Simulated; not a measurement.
# MoS2: stress in a strained cell, part 2 of 2

MoS2 is deformed so: zz strain of -3 %. What stress and forces result, by LAPW, PAW and all-electron datasets made for the crystal?

DFT LDA; a database cell (COD). «Crystal datasets» are all-electron PAW datasets made for this crystal.

**5. Datasets made for this crystal**

File input.yaml:

```yaml
crystal:
  lattice:
    - [3.1610016016, 0.0, 0.0]
    - [-1.5805008008, 2.7375076884, 0.0]
    - [0.0, 0.0, 11.92615]
  atoms:
    - { symbol: Mo, position: [0.3333333333, 0.6666666667, 0.25] }
    - { symbol: Mo, position: [0.6666666667, 0.3333333333, 0.75] }
    - { symbol: S, position: [0.3333333333, 0.6666666667, 0.6275] }
    - { symbol: S, position: [0.6666666667, 0.3333333333, 0.1275] }
    - { symbol: S, position: [0.3333333333, 0.6666666667, 0.8725] }
    - { symbol: S, position: [0.6666666667, 0.3333333333, 0.3725] }
kpoints:
  mp_grid: { grid: [10, 10, 3] }
scf:
  occupations: { method: fermi_dirac, width: 0.03 }
hamiltonian:
  xc: lda
  pseudopotentials: { kind: all_electron, datasets: crystal }
output:
  forces: true
  stress: true
  eigenvalues: true
  efg: { contact_densities: true }
```

On the command line:

```
$ dft run input.yaml --threads 2 --pin off --max-ram 8192MiB --backend cpu --events-out ev --progress --plain --runs-dir out
```

Standard output:

```text
hamiltonian.pseudopotentials.datasets: crystal makes datasets for this crystal and solves the spheres of its atoms anew in each pass: cutoff 300.0 eV, the density's 1200.0 eV; for an error of 0.50 meV an atom under PBE, 3.0 meV for the cell; an energy difference from a run of another recipe may be off by several times the error for the cell, under r2SCAN by more, where some 0.1 meV an atom stays at smaller errors; S in spheres of 1.053 Å, 6 of its electrons in bands; Mo in spheres of 1.275 Å, 14 of its electrons in bands
band count auto-derived: 37 (N_el = 52.0; filled up to band 26; 32 by the electrons, moments and atoms)
Mo: output.efg is read without spin–orbit coupling, which moves field gradients at and beside such atoms by some per cent and up to a factor of two; PAW files take it under magnetization.noncollinear and magnetization.spin_orbit
Engine: dft
Pseudopotentials: kind: all_electron
Pseudopotential: Mo, paw, valence charge 14, recommended cutoff 300 eV (normal), Koelling and Harmon's equation, gaussian nucleus
Pseudopotential: S, paw, valence charge 6, recommended cutoff 300 eV (normal), Koelling and Harmon's equation, gaussian nucleus
Functional definition: SPW92
  exchange = slater_x
  correlation = pw_c
Crystal: 6 atoms, lattice volume = 103.200 Å³
Basis set: ecut = 300 eV, 1263 PW (Γ)
Bands: 37, of which v1, the nominal top of the filled ones, is band 26 counted from 1 (25 counted from 0)
Symmetry: 24 space group operations
Space group: P63/mmc (ITA 194), of the structure as read, at distance tolerance 4.7e-5 Å
k-points: 28 of 300
Non-local potential: Mo, projectors of the file, l = 0: 2, l = 1: 2, l = 2: 2
Non-local potential: S, projectors of the file, l = 0: 1, l = 1: 1, l = 2: 2
PAW form: soft (Blöchl's): semilocal exchange-correlation on the pseudo side does not see the compensation charge
PAW one-centre angular grid: Mo, 590 points (default); XC on its mesh's 1859 points in the sphere
PAW one-centre angular grid: S, 110 points (default); XC on its mesh's 1899 points in the sphere
Initial density: superposition of atomic densities (neutral atoms: chi_scale 0, normalization atom)
Initial wavefunctions: pseudopotential atomic-orbital guess
Functional: x = slater, c = lda
iter 1 solved again at ethr=2.48e-2 eV; its pass at ethr=1.00e-1 eV (dr2=1.29e1 eV) is discarded
SCF iter   1: F=—  HF=-263459.175237 eV  |F-HF|=—  |Δ(HF+E_count)|=         —  Δρ=9.41e-2  dr2=1.30e1  ethr=2.48e-2  ⟨swp⟩=2.2  Hψ=5433  notcnv=0
preconditioner: auto → Resta (q_TF=auto, 2.434 Å⁻¹)  ε∞=5.4  [insulator: Δε(μ)=0.669 eV  Ē_g=10.415 eV  σ=0.030 eV  W_gap=1.00  n_scr=26 (ndim 8)  ℏωp=21.9 eV  f_vac=0.002  D(μ)=0.00/eV (n_scr^D=0)  ε∞_Penn≈5.4]
iter 2 solved again at ethr=1.97e-3 eV; its pass at ethr=2.48e-2 eV (dr2=1.02e0 eV) is discarded
SCF iter   2: F=—  HF=-263456.455153 eV  |F-HF|=—  |Δ(HF+E_count)|=    2.72e0  Δρ=2.63e-2  dr2=1.04e0  ethr=1.97e-3  ⟨swp⟩=3.0  Hψ=4485  notcnv=0  defer=6
SCF iter   3: F=—  HF=-263456.221495 eV  |F-HF|=—  |Δ(HF+E_count)|=   2.34e-1  Δρ=1.37e-2  dr2=2.12e-1  ethr=1.97e-3  ⟨swp⟩=3.2  Hψ=2154  notcnv=0  defer=6
SCF iter   4: F=—  HF=-263456.181359 eV  |F-HF|=—  |Δ(HF+E_count)|=   4.01e-2  Δρ=3.97e-3  dr2=2.08e-2  ethr=4.08e-4  ⟨swp⟩=4.0  Hψ=3162  notcnv=0  defer=10
SCF iter   5: F=—  HF=-263456.181267 eV  |F-HF|=—  |Δ(HF+E_count)|=   9.13e-5  Δρ=1.40e-3  dr2=2.62e-3  ethr=4.01e-5  ⟨swp⟩=3.6  Hψ=2223  notcnv=0  defer=11
SCF iter   6: F=—  HF=-263456.181004 eV  |F-HF|=—  |Δ(HF+E_count)|=   2.64e-4  Δρ=2.39e-4  dr2=8.79e-5  ethr=5.04e-6  ⟨swp⟩=3.1  Hψ=2299  notcnv=0  defer=11
SCF iter   7: F=—  HF=-263456.181029 eV  |F-HF|=—  |Δ(HF+E_count)|=   2.50e-5  Δρ=8.55e-5  dr2=9.09e-6  ethr=1.69e-7  ⟨swp⟩=3.2  Hψ=2150  notcnv=0  defer=6
SCF iter   8: F=—  HF=-263456.181032 eV  |F-HF|=—  |Δ(HF+E_count)|=   3.36e-6  Δρ=2.58e-5  dr2=9.41e-7  ethr=1.75e-8  ⟨swp⟩=2.8  Hψ=1805  notcnv=0  defer=5
SCF iter   9: F=-263456.181033 eV  HF=-263456.181033 eV  |F-HF|=1.19e-8  |Δ(HF+E_count)|=   6.23e-7  Δρ=4.31e-6  dr2=2.36e-8  ethr=1.81e-9  ⟨swp⟩=3.2  Hψ=1946  notcnv=0  defer=4
SCF 1 converged in 9 iterations: F = -263456.181020 eV  dr2 = 2.36e-8
  Residual-converged pass: ⟨swp⟩=4.0  Hψ=2622  notcnv=0  max |occ|·‖R‖ = 6.6e-6 eV (tolerance 6.7e-6 eV)  dr2=2.48e-8  dr2_onsite=8.33e-9  max |Δocc| = 2.1e-12
SCF converged after 9 iterations
Free energy (F): -263456.181020 eV
Harris-Foulkes:  -263456.181020 eV  (|F-HF|=1.19e-8)
Internal energy: -263456.181007 eV  (E = F + TS)
E sigma→0 (E₀):  -263456.181014 eV
Entropy (-TS):   -0.000013 eV (-0.002 meV/atom)
Past the cutoff: the bands carry plane waves up to 1.75 times it, of which those up to 1.5 times it add -0.000246 eV an atom, each by itself; the spheres take 0.000165 eV an atom off the energy for waves past 1.75 times it
By the cutoff:   a pressure is off by up to 0.006 GPa (1.2 times the spheres' own share and the shells' term, over an atom's volume, and 0.004 GPa: a bound that held against runs at twice the plane waves)
Past the cutoffs: a stress includes 0.0006 GPa for waves and charges beyond them, in addition to the slope of what the spheres take
In the spheres:  the bands' charges fall short by 7.4e-8 e at most (sound up to 1e-3)
Fermi energy:    13.237003 eV
--- Per-component energies (eV) ---
  The terms above E_closure are by the made datasets' own strengths, without shells solved beside the bands.
--- Forces (eV/Å), atoms counted from 1 ---
  atom   1  Mo     0.00000000     0.00000000     0.00000000
  atom   2  Mo    -0.00000000    -0.00000000     0.00000000
  atom   3  S     -0.00000000     0.00000000    -1.75930653
  atom   4  S      0.00000000    -0.00000000    -1.75930653
  atom   5  S     -0.00000000     0.00000000     1.75930653
  atom   6  S      0.00000000    -0.00000000     1.75930653
  max |Σ_I F_I| component: 3.59e-17 eV/Å
--- Stress (GPa, compression-positive) ---
        2.414954       0.000000       0.000000
        0.000000       2.414954       0.000000
        0.000000       0.000000      15.482189
  P = ⅓ Tr σ = 6.7707 GPa (67.707 kbar)
--- PAW observables at the nuclei: V_zz in 10²¹ V/m², potentials from the cell's mean, atoms counted from 1 ---
  atom   1  Mo V_zz =   -10.737815   η = 0.0000   by run symmetry: allowed
            electrostatic potential = -6348.212692 V   contact ρ = 592756.911990 e/Å³
  atom   2  Mo V_zz =   -10.737815   η = 0.0000   by run symmetry: allowed
            electrostatic potential = -6348.212692 V   contact ρ = 592756.911990 e/Å³
  atom   3  S  V_zz =    -6.930944   η = 0.0000   by run symmetry: allowed
            electrostatic potential = -1634.297494 V   contact ρ = 19624.745863 e/Å³
  atom   4  S  V_zz =    -6.930944   η = 0.0000   by run symmetry: allowed
            electrostatic potential = -1634.297494 V   contact ρ = 19624.745863 e/Å³
  atom   5  S  V_zz =    -6.930944   η = 0.0000   by run symmetry: allowed
            electrostatic potential = -1634.297494 V   contact ρ = 19624.745863 e/Å³
  atom   6  S  V_zz =    -6.930944   η = 0.0000   by run symmetry: allowed
            electrostatic potential = -1634.297494 V   contact ρ = 19624.745863 e/Å³
--- Band table (eV; the first three rows and the last of 28) ---
  k-point 0: bands = ["-48.7021", "-48.7021", "-22.9526", "-22.9525", "-22.7384", "-22.7384", "-22.7384", "-22.7384", "-2.6656", "-2.4220", "-1.0366", "-0.5709", "5.3741", "6.4408", "8.6869", "8.6869", "8.6981", "8.6981", "9.3409", "9.9825", "9.9825", "10.0277", "10.0277", "11.7742", "11.8135", "13.0708", "14.7788", "14.7788", "14.7895", "14.7895", "15.2359", "15.2359", "15.4306"]
  k-point 1: bands = ["-48.7021", "-48.7021", "-22.9526", "-22.9525", "-22.7384", "-22.7384", "-22.7384", "-22.7384", "-2.6139", "-2.4941", "-0.9122", "-0.6816", "5.5964", "6.1135", "8.6896", "8.6896", "8.6952", "8.6952", "9.8221", "9.9938", "9.9938", "10.0164", "10.0164", "10.8051", "12.5359", "12.9468", "14.7789", "14.7789", "14.7838", "14.7838", "15.2870", "15.2870", "15.3838"]
  k-point 2: bands = ["-48.6979", "-48.6979", "-22.9440", "-22.9438", "-22.7815", "-22.7815", "-22.7480", "-22.7480", "-2.5066", "-2.2649", "-0.9788", "-0.5357", "5.5369", "6.5905", "8.3931", "8.4146", "8.8247", "8.8536", "8.8717", "9.5628", "9.7451", "9.7964", "10.4049", "11.7562", "11.9173", "12.6742", "14.6108", "14.6964", "14.9378", "15.0228", "15.0492", "15.1137", "15.1750"]
  k-point 27: bands = ["-48.6532", "-48.6532", "-23.0896", "-23.0896", "-22.9853", "-22.9853", "-22.8514", "-22.8514", "-0.3607", "-0.3381", "-0.1199", "-0.0961", "6.0842", "6.1598", "6.7263", "6.8281", "7.7888", "7.8561", "8.0893", "8.1961", "8.9575", "9.1431", "10.0480", "10.2314", "11.5684", "11.6428", "13.5050", "13.5177", "15.0204", "15.4065", "15.6985", "15.7428", "16.9863"]
```

It took 11 s on 2 threads of Intel Xeon Platinum 8375C at 2.90GHz (Ice Lake), shared host; peak memory 0.76 GiB.

In short: pressure 6.77 GPa; gap on the k mesh 0.43 eV; largest force 1.759 eV/Å; Vzz Mo1 -10.74 (η = 0.00), S3 -6.93 (η = 0.00) (10²¹ V/m²).

**6. Side by side**

Stress (GPa, compression positive):

```
          method    xx    yy     zz    yz    xz    xy
            LAPW  2.42  2.42  15.48  0.00  0.00  0.00
             PAW  2.35  2.35  15.42  0.00  0.00  0.00
crystal datasets  2.41  2.41  15.48  0.00  0.00  0.00
```

Forces (eV/Å):

| atom | LAPW x | LAPW y | LAPW z | PAW x | PAW y | PAW z | crystal datasets x | crystal datasets y | crystal datasets z |
| --- | --- | --- | --- | --- | --- | --- | --- | --- | --- |
| Mo1 | 0.000 | 0.000 | 0.000 | 0.000 | 0.000 | 0.000 | 0.000 | 0.000 | 0.000 |
| Mo2 | 0.000 | 0.000 | 0.000 | 0.000 | 0.000 | 0.000 | 0.000 | 0.000 | 0.000 |
| S3 | 0.000 | 0.000 | -1.759 | 0.000 | 0.000 | -1.753 | 0.000 | 0.000 | -1.759 |
| S4 | 0.000 | 0.000 | -1.759 | 0.000 | 0.000 | -1.753 | 0.000 | 0.000 | -1.759 |
| S5 | 0.000 | 0.000 | 1.759 | 0.000 | 0.000 | 1.753 | 0.000 | 0.000 | 1.759 |
| S6 | 0.000 | 0.000 | 1.759 | 0.000 | 0.000 | 1.753 | 0.000 | 0.000 | 1.759 |

| method | pressure (GPa) | gap on the k mesh (eV) | largest force (eV/Å) | Vzz Mo1 (10²¹ V/m²) | Vzz S3 (10²¹ V/m²) | SCF cycles, all passes |
| --- | --- | --- | --- | --- | --- | --- |
| LAPW | 6.77 | 0.43 | 1.759 | – | – | 8 |
| PAW | 6.71 | 0.42 | 1.753 | -10.65 | -6.93 | 7 |
| crystal datasets | 6.77 | 0.43 | 1.759 | -10.74 | -6.93 | 9 |

**7. Summary of results**

This closing draws on all 2 parts.

| quantity | value |
| --- | --- |
| pressure | LAPW 6.77, PAW 6.71, crystal datasets 6.77 GPa |
| largest shear or deviatoric stress (LAPW) | 8.71 GPa |

In words: The largest part of the stress beyond the pressure is 8.71 GPa in size, in the zz component; the atoms are carried along and not relaxed. No run of the undeformed cell stands beside it, so the pressure holds what the given cell had before the change. PAW: stress within 0.07 GPa of LAPW, forces within 6 meV/Å. Crystal datasets: stress within 0.01 GPa of LAPW, forces within 1 meV/Å.
